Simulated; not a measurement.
# C2H2FSi radical: a spread of methods and bases

Aim: run C2H2FSi radical under a spread of inputs, and see what each costs and gives.

Program: an electronic-structure code, Gaussian basis. Level of theory: the settings change from run to run. These are calculated values, not measurements.

## (1) The relaxed structure

An earlier PBE0-D4 in a triple-zeta def2 set relaxation fixed the geometry.

SMILES `[C]#C[SiH2]F`, 6 atoms, charge 0, spin multiplicity 2.

Atoms are counted from 1 here; the program's logs count them from 0.

Bond lengths: C1–C2 1.212 Å, C2–Si3 1.821 Å, Si3–F4 1.593 Å, Si3–H5 1.477 Å, Si3–H6 1.477 Å. Angles: C1–C2–Si3 178.1°, C2–Si3–F4 108.9°, C2–Si3–H5 109.3°, C2–Si3–H6 109.3°, F4–Si3–H5 108.5°, F4–Si3–H6 108.5°, H5–Si3–H6 112.3°.

## (2) r2SCAN/STO-3G

This run has restricted open-shell orbitals, finite nuclei, the search for lower states set to off.

The input, in.yaml:

```yaml
crystal:
  periodic: [false, false, false]
  atoms:
    - {symbol: C, position_ang: [0.789909, -2.057938, 1.137137]}
    - {symbol: C, position_ang: [0.399181, -1.059003, 0.573016]}
    - {symbol: Si, position_ang: [-0.140216, 0.471794, -0.252890]}
    - {symbol: F, position_ang: [-1.487197, 0.179826, -1.051609]}
    - {symbol: H, position_ang: [0.894624, 0.895893, -1.218088]}
    - {symbol: H, position_ang: [-0.414302, 1.505426, 0.766334]}
basis:
  gaussian: {orbitals: STO-3G, nuclear_model: gaussian}
magnetization: {spin_polarized: false, initial_magnetization: 1}
hamiltonian: {xc: {name: r2SCAN}}
scf: {lower_state_search: off}
```

Started as:

```sh
$ dft run in.yaml --threads 2 --pin off --events-out ev --progress --plain --max-ram 22528MiB --backend cpu
```

Log:

```text
Functional definition: r2SCAN
  name "r2SCAN"
  cite "Furness, Kaplan, Ning, Perdew & Sun, J. Phys. Chem. Lett. 11, 8208 (2020) doi:10.1021/acs.jpclett.0c02405"
  cite "Furness, Kaplan, Ning, Perdew & Sun, J. Phys. Chem. Lett. 11, 9248 (2020) doi:10.1021/acs.jpclett.0c03077"
  parent r2scan
  parameter k0 = 0.174
  parameter k1 = 0.065
  parameter a1 = 4.9479
  exchange = r2scan_x(k0 = k0, k1 = k1, a1 = a1)
  correlation = r2scan_c
these checks for a lower state are left out or cut short: stability, starts, cluster_reference, orbital_swaps, neighbouring_geometries, increment
327 factors; integrals over basis functions are off by at most 2.8e-5 eV
mean field evaluation 1: about -12526.6234 eV, gradient 3.5e1 eV
mean field evaluation 2: about -12526.5518 eV, gradient 3.5e1 eV
mean field evaluation 4: about -12533.9836 eV, gradient 2.7e1 eV
mean field evaluation 8: about -12525.9596 eV, gradient 3.8e1 eV
mean field evaluation 16: about -12537.2408 eV, gradient 3.6e-1 eV
mean field -12537.24268385 eV, -460.7351705832 hartree, gradient 1.3e-6 eV, S^2 0.750000; 0 other end points of the search recorded, 0 dependent functions left out
reference -12537.24268864 eV, -460.7351707591 hartree; 19, 18 occupied and 7, 8 virtual orbitals, 327 factors
Total energy: -12537.24268864 eV, -460.7351707591 hartree
Checks for a lower state left out: stability, starts, cluster_reference, orbital_swaps, neighbouring_geometries, increment
```

Run time: 0.8 s. Hardware: 2 threads of AMD EPYC 7R13, shared host.

## (3) SPW92/def2-SVP

This run has restricted open-shell orbitals.

Edit in.yaml of step 2 so:

```diff
@@ -10,5 +10,5 @@
 basis:
-  gaussian: {orbitals: STO-3G, nuclear_model: gaussian}
+  gaussian: {orbitals: def2-SVP}
 magnetization: {spin_polarized: false, initial_magnetization: 1}
-hamiltonian: {xc: {name: r2SCAN}}
-scf: {lower_state_search: off}
+hamiltonian: {xc: {name: SPW92}}
+output: {forces: true}
```

Launched as before.

Log:

```text
Functional definition: SPW92
  name "SPW92"
  cite "Dirac, Proc. Camb. Phil. Soc. 26, 376 (1930) doi:10.1017/S0305004100016108"
  cite "Slater, Phys. Rev. 81, 385 (1951) doi:10.1103/PhysRev.81.385"
  cite "Perdew & Wang, Phys. Rev. B 45, 13244 (1992) doi:10.1103/PhysRevB.45.13244"
  exchange = slater_x
  correlation = pw_c
776 factors; their error is unknown
mean field evaluation 1: about -12616.2428 eV, gradient 4.9e1 eV
mean field evaluation 2: about -12599.9290 eV, gradient 8.9e1 eV
mean field evaluation 4: about -12619.1304 eV, gradient 2.3e1 eV
mean field evaluation 8: about -12620.1646 eV, gradient 1.9e1 eV
mean field evaluation 16: about -12622.1574 eV, gradient 7.0e-2 eV
mean field evaluation 32: about -12621.5341 eV, gradient 9.9e0 eV
mean field evaluation 64: about -12603.9426 eV, gradient 5.6e1 eV
mean field -12622.15741102 eV, -463.8557292494 hartree, gradient 6.4e-6 eV, S^2 0.750000; 9 other end points of the search recorded, 0 dependent functions left out
the calculation of the forces begins
reference -12622.15743758 eV, -463.8557302256 hartree; 19, 18 occupied and 51, 52 virtual orbitals, 776 factors
Total energy: -12622.15743758 eV, -463.8557302256 hartree
Atom 0 at     0.789909    -2.057938     1.137137 Å, force     0.626739    -1.621417     0.910780 eV/Å
Atom 1 at     0.399181    -1.059003     0.573016 Å, force    -0.600172     1.615327    -0.891280 eV/Å
Atom 2 at    -0.140216     0.471794    -0.252890 Å, force     0.536507    -0.165719     0.404473 eV/Å
Atom 3 at    -1.487197     0.179826    -1.051609 Å, force    -0.794902    -0.177055    -0.469977 eV/Å
Atom 4 at     0.894624     0.895893    -1.218088 Å, force     0.300154     0.088597    -0.256525 eV/Å
Atom 5 at    -0.414302     1.505426     0.766334 Å, force    -0.068325     0.260267     0.302528 eV/Å
Dipole moment:     0.167124     0.142285     0.066581 e Å
```

Run time: 1.5 s. Hardware: 2 threads of AMD EPYC 7R13, shared host.

Largest force 1.962 eV/Å, dipole 1.10 D.

## (4) PBE-QIDH/x2c-TZVPPall

Edit in.yaml of step 3 so:

```diff
@@ -10,5 +10,4 @@
 basis:
-  gaussian: {orbitals: def2-SVP}
-magnetization: {spin_polarized: false, initial_magnetization: 1}
-hamiltonian: {xc: {name: SPW92}}
-output: {forces: true}
+  gaussian: {orbitals: x2c-TZVPPall}
+magnetization: {spin_polarized: true, initial_magnetization: 1}
+hamiltonian: {xc: {name: PBE-QIDH}}
```

Launched as before.

Log:

```text
Functional definition: PBE-QIDH
  name "PBE-QIDH"
  cite "Brémond, Sancho-García, Pérez-Jiménez & Adamo, J. Chem. Phys. 141, 031101 (2014) doi:10.1063/1.4890314"
  cite "Perdew, Burke & Ernzerhof, Phys. Rev. Lett. 77, 3865 (1996) doi:10.1103/PhysRevLett.77.3865"
  parameter a = 3^(-1/3)
  parameter c = 1/3
  exchange = (1 - a)*pbe_x + a*exact_x
  correlation = (1 - c)*pbe_c + c*(mp2_os + mp2_ss)
996 factors; integrals over basis functions are off by at most 5.8e-4 eV
mean field evaluation 1: about -12698.1905 eV, gradient 2.6e1 eV
mean field evaluation 2: about -12698.1975 eV, gradient 2.6e1 eV
mean field evaluation 4: about -12701.2805 eV, gradient 3.9e0 eV
mean field evaluation 8: about -12701.5127 eV, gradient 5.9e-1 eV
mean field evaluation 16: about -12701.5486 eV, gradient 3.8e-3 eV
mean field -12701.54862667 eV, -466.7733026111 hartree, gradient 4.2e-6 eV, S^2 0.896546; 0 other end points of the search recorded, 0 dependent functions left out
8 core orbitals not correlated: weight in the atoms' cores, before any rotation towards them, 1.000 or more for the frozen orbitals, at most 0.000 for the correlated occupied ones
reference -12701.54863791 eV, -466.7733030242 hartree; 11, 10 occupied and 144, 145 virtual orbitals, 996 factors
second order -19.03677465 eV of doubles, -0.00000000 eV of singles
Total energy: -12707.89422946 eV, -467.0064992124 hartree
Relativity: scalar
```

Wall time 3.9 s (2 threads of AMD EPYC 7R13, shared host); peak memory 0.38 GiB.

⟨S²⟩ 0.897. The spin excess of 0.15 shows a contaminated determinant.

## (5) SVWN5/6-31G*

This run has a point charge of 2.00 e beside it.

Edit in.yaml of step 4 so:

```diff
@@ -10,4 +10,5 @@
 basis:
-  gaussian: {orbitals: x2c-TZVPPall}
+  gaussian: {orbitals: "6-31G*", point_charges: [{charge: 2.00, position_ang: [5.083, -0.665, 0.328]}]}
 magnetization: {spin_polarized: true, initial_magnetization: 1}
-hamiltonian: {xc: {name: PBE-QIDH}}
+hamiltonian: {xc: {name: SVWN5}}
+output: {forces: true}
```

Same command.

Log:

```text
Functional definition: SVWN5
  name "SVWN5"
  cite "Dirac, Proc. Camb. Phil. Soc. 26, 376 (1930) doi:10.1017/S0305004100016108"
  cite "Slater, Phys. Rev. 81, 385 (1951) doi:10.1103/PhysRev.81.385"
  cite "Vosko, Wilk & Nusair, Can. J. Phys. 58, 1200 (1980) doi:10.1139/p80-159"
  exchange = slater_x
  correlation = vwn5_c
740 factors; their error is unknown
mean field evaluation 1: about -12615.9532 eV, gradient 3.9e1 eV
mean field evaluation 2: about -12434.7925 eV, gradient 1.2e2 eV
mean field evaluation 4: about -12626.2545 eV, gradient 2.0e1 eV
mean field evaluation 8: about -12628.4109 eV, gradient 3.8e-1 eV
mean field evaluation 16: about -12628.3562 eV, gradient 2.0e-3 eV
mean field evaluation 32: about -12628.2062 eV, gradient 8.2e-1 eV
mean field -12628.35618977 eV, -464.0835301666 hartree, gradient 1.2e-5 eV, S^2 0.763476; 7 other end points of the search recorded, 0 dependent functions left out
the calculation of the forces begins
reference -12628.35621979 eV, -464.0835312701 hartree; 19, 18 occupied and 49, 50 virtual orbitals, 740 factors
Total energy: -12628.35621979 eV, -464.0835312701 hartree
Atom 0 at     0.789909    -2.057938     1.137137 Å, force     0.922133    -1.852831     0.983710 eV/Å
Atom 1 at     0.399181    -1.059003     0.573016 Å, force    -0.572016     1.869679    -0.910625 eV/Å
Atom 2 at    -0.140216     0.471794    -0.252890 Å, force    -0.961933    -0.013737    -0.240445 eV/Å
Atom 3 at    -1.487197     0.179826    -1.051609 Å, force     0.136049    -0.131491     0.010729 eV/Å
Atom 4 at     0.894624     0.895893    -1.218088 Å, force     0.509574     0.057146    -0.175950 eV/Å
Atom 5 at    -0.414302     1.505426     0.766334 Å, force     0.128249     0.155967     0.312692 eV/Å
Dipole moment:    -0.195108     0.266041     0.040984 e Å
```

Wall time 0.96 s (2 threads of AMD EPYC 7R13, shared host).

Largest force 2.292 eV/Å, dipole 1.60 D, ⟨S²⟩ 0.763.

## (6) BLYP/def2-TZVPD

This run has density fitting with def2-universal-jkfit, D4 dispersion.

Edit in.yaml of step 5 so:

```diff
@@ -10,5 +10,5 @@
 basis:
-  gaussian: {orbitals: "6-31G*", point_charges: [{charge: 2.00, position_ang: [5.083, -0.665, 0.328]}]}
+  gaussian: {orbitals: def2-TZVPD, fitting: {mean_field: def2-universal-jkfit}}
 magnetization: {spin_polarized: true, initial_magnetization: 1}
-hamiltonian: {xc: {name: SVWN5}}
+hamiltonian: {xc: {name: BLYP}, dispersion: d4}
 output: {forces: true}
```

Launched as before.

Log:

```text
Functional definition: BLYP
  name "BLYP"
  cite "Becke, Phys. Rev. A 38, 3098 (1988) doi:10.1103/PhysRevA.38.3098"
  cite "Lee, Yang & Parr, Phys. Rev. B 37, 785 (1988) doi:10.1103/PhysRevB.37.785"
  parameter beta = 0.0042
  parameter a = 0.04918
  parameter b = 0.132
  parameter c = 0.2533
  parameter d = 0.349
  exchange = b88_x(beta = beta)
  correlation = lyp_c(a = a, b = b, c = c, d = d)
391 factors; integrals over basis functions are off by at most 1.6e0 eV
mean field evaluation 1: about -12690.5237 eV, gradient 4.6e1 eV
mean field evaluation 2: about -12667.6883 eV, gradient 8.0e1 eV
mean field evaluation 4: about -12698.5105 eV, gradient 1.1e1 eV
mean field evaluation 8: about -12699.1085 eV, gradient 8.1e-2 eV
mean field evaluation 16: about -12699.1113 eV, gradient 1.8e-3 eV
mean field evaluation 32: about -12697.0563 eV, gradient 1.5e1 eV
mean field -12699.11127396 eV, -466.6837315514 hartree, gradient 7.8e-6 eV, S^2 0.764252; 6 other end points of the search recorded, 0 dependent functions left out
the calculation of the forces begins
reference -12699.11162525 eV, -466.6837444608 hartree; 19, 18 occupied and 156, 157 virtual orbitals, 391 factors
Total energy: -12699.35385005 eV, -466.6926460581 hartree
Atom 0 at     0.789909    -2.057938     1.137137 Å, force     0.374238    -0.950913     0.538369 eV/Å
Atom 1 at     0.399181    -1.059003     0.573016 Å, force    -0.304650     0.762543    -0.434305 eV/Å
Atom 2 at    -0.140216     0.471794    -0.252890 Å, force     0.581865     0.236192     0.310686 eV/Å
Atom 3 at    -1.487197     0.179826    -1.051609 Å, force    -0.690554    -0.139586    -0.412639 eV/Å
Atom 4 at     0.894624     0.895893    -1.218088 Å, force     0.057916     0.028006    -0.059450 eV/Å
Atom 5 at    -0.414302     1.505426     0.766334 Å, force    -0.018815     0.063758     0.057339 eV/Å
Dipole moment:     0.173465     0.135780     0.072819 e Å
```

It took 7.5 s on 2 threads of AMD EPYC 7R13, shared host.

Largest force 1.155 eV/Å, dipole 1.11 D, ⟨S²⟩ 0.764.

(Continued in part 2 of 2.)
